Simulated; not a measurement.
# Ba2ZnWO6: one candidate structure

Where does Ba2ZnWO6 go from the start given, structure reported for this formula (Fm-3m, No. 225)?

Program: an electronic-structure code. Level of theory: DFT PBE, scalar-relativistic, plane waves, PAW. These are calculated values, not measurements.

## Step 1: Starting point

Symmetry: Fm-3m, No. 225, cubic system. Conventional cell: a = 8.118 Å, b = 8.118 Å, c = 8.118 Å, α = 90.00°, β = 90.00°, γ = 90.00°. Around Ba (site symmetry -43m) lie 12 O at 2.88 Å. Zn (site symmetry m-3m) has 6 O at 2.24 Å in its first shell of neighbours. W (site symmetry m-3m) is surrounded by 6 O at 1.82 Å. Around O (site symmetry 4mm) lie 1 W at 1.82 Å and 1 Zn at 2.24 Å.

As a file:

```cif
data_structure
_symmetry_space_group_name_H-M 'Fm-3m'
_symmetry_Int_Tables_number 225
_cell_length_a 8.1180
_cell_length_b 8.1180
_cell_length_c 8.1180
_cell_angle_alpha 90.000
_cell_angle_beta 90.000
_cell_angle_gamma 90.000
_cell_volume 534.99
loop_
_atom_site_label
_atom_site_type_symbol
_atom_site_symmetry_multiplicity
_atom_site_Wyckoff_symbol
_atom_site_fract_x
_atom_site_fract_y
_atom_site_fract_z
_atom_site_occupancy
Ba1 Ba 8 c 0.25000 0.75000 0.75000 1
Zn1 Zn 4 b 0.50000 0.00000 0.00000 1
W1 W 4 a 0.00000 0.00000 0.00000 1
O1 O 24 e 0.22400 0.00000 0.00000 1
```

## Step 2: A first look at the start

The input, input.yaml:

```yaml
crystal:
  lattice:
    - [0.0, 4.059, 4.059]
    - [4.059, 0.0, 4.059]
    - [4.059, 4.059, 0.0]
  atoms:
    - { symbol: Ba, position: [0.25, 0.25, 0.25] }
    - { symbol: Ba, position: [0.75, 0.75, 0.75] }
    - { symbol: Zn, position: [0.5, 0.5, 0.5] }
    - { symbol: W, position: [0.0, 0.0, 0.0] }
    - { symbol: O, position: [0.776, 0.224, 0.224] }
    - { symbol: O, position: [0.224, 0.776, 0.224] }
    - { symbol: O, position: [0.224, 0.776, 0.776] }
    - { symbol: O, position: [0.776, 0.224, 0.776] }
    - { symbol: O, position: [0.224, 0.224, 0.776] }
    - { symbol: O, position: [0.776, 0.776, 0.224] }
basis:
  ecutwfc: 420
kpoints:
  mp_grid: { grid: [4, 4, 4] }
hamiltonian:
  xc: pbe
scf:
  occupations: { method: gaussian, width: 0.1 }
  lower_state_search: "off"
output:
  forces: true
  stress: true
  eigenvalues: true
```

Started as:

```sh
$ dft run input.yaml --threads 1 --pin off --max-ram 2560MiB --backend cpu --events-out ev --progress --plain --runs-dir out
```

Output, cut to the lines that bear on the results:

```text
Warning: RAYON_NUM_THREADS=1 ignored (pool sized by the plan → 1); use --threads N
[...]
Pseudopotentials: kind: paw
Pseudopotential: Ba, paw, valence charge 10, recommended cutoff 420 eV (normal), Ba.paw
Pseudopotential: Zn, paw, valence charge 12, recommended cutoff 420 eV (normal), Zn.paw
Pseudopotential: W, paw, valence charge 14, recommended cutoff 420 eV (normal), W.paw
Pseudopotential: O, paw, valence charge 6, recommended cutoff 420 eV (normal), O.paw
Functional definition: PBE
[...]
Crystal: 10 atoms, lattice volume = 133.748 Å³
Basis set: ecut = 420 eV, 2685 PW (Γ), exchange–correlation on 80×80×80 points (8 copies of the dense FFT grid, shifted against one another)
[...]
E sigma→0 (E₀):  -29015.395365 eV
Fermi energy:    12.062316 eV
[...]
--- Forces (eV/Å), atoms counted from 1 ---
  atom   1  Ba    -0.00000000    -0.00000000     0.00000000
  atom   2  Ba    -0.00000000    -0.00000000    -0.00000000
  atom   3  Zn     0.00000000     0.00000000    -0.00000000
  atom   4  W      0.00000000    -0.00000000     0.00000000
  atom   5  O      5.37189711    -0.00000000     0.00000000
  atom   6  O      0.00000000     5.37189711     0.00000000
  atom   7  O     -5.37189711     0.00000000    -0.00000000
  atom   8  O     -0.00000000    -5.37189711     0.00000000
[...]
--- Stress (GPa, compression-positive) ---
       19.798388       0.000000      -0.000000
        0.000000      19.798388      -0.000000
        0.000000       0.000000      19.798388
  P = ⅓ Tr σ = 19.7984 GPa (197.984 kbar)
--- Band table (eV; the first three rows and the last of 8) ---
[...]
```

It took 2.2 s on 1 thread of Intel Xeon 6975P-C (Granite Rapids), shared host; peak memory 0.49 GiB.

Read-out: pressure 19.8 GPa, largest force 5.37 eV/Å, gap on this mesh 3.84 eV. With stress or forces this large, a rough relaxation on a coarse mesh goes ahead of the careful one.

[end of part 1 of 4]
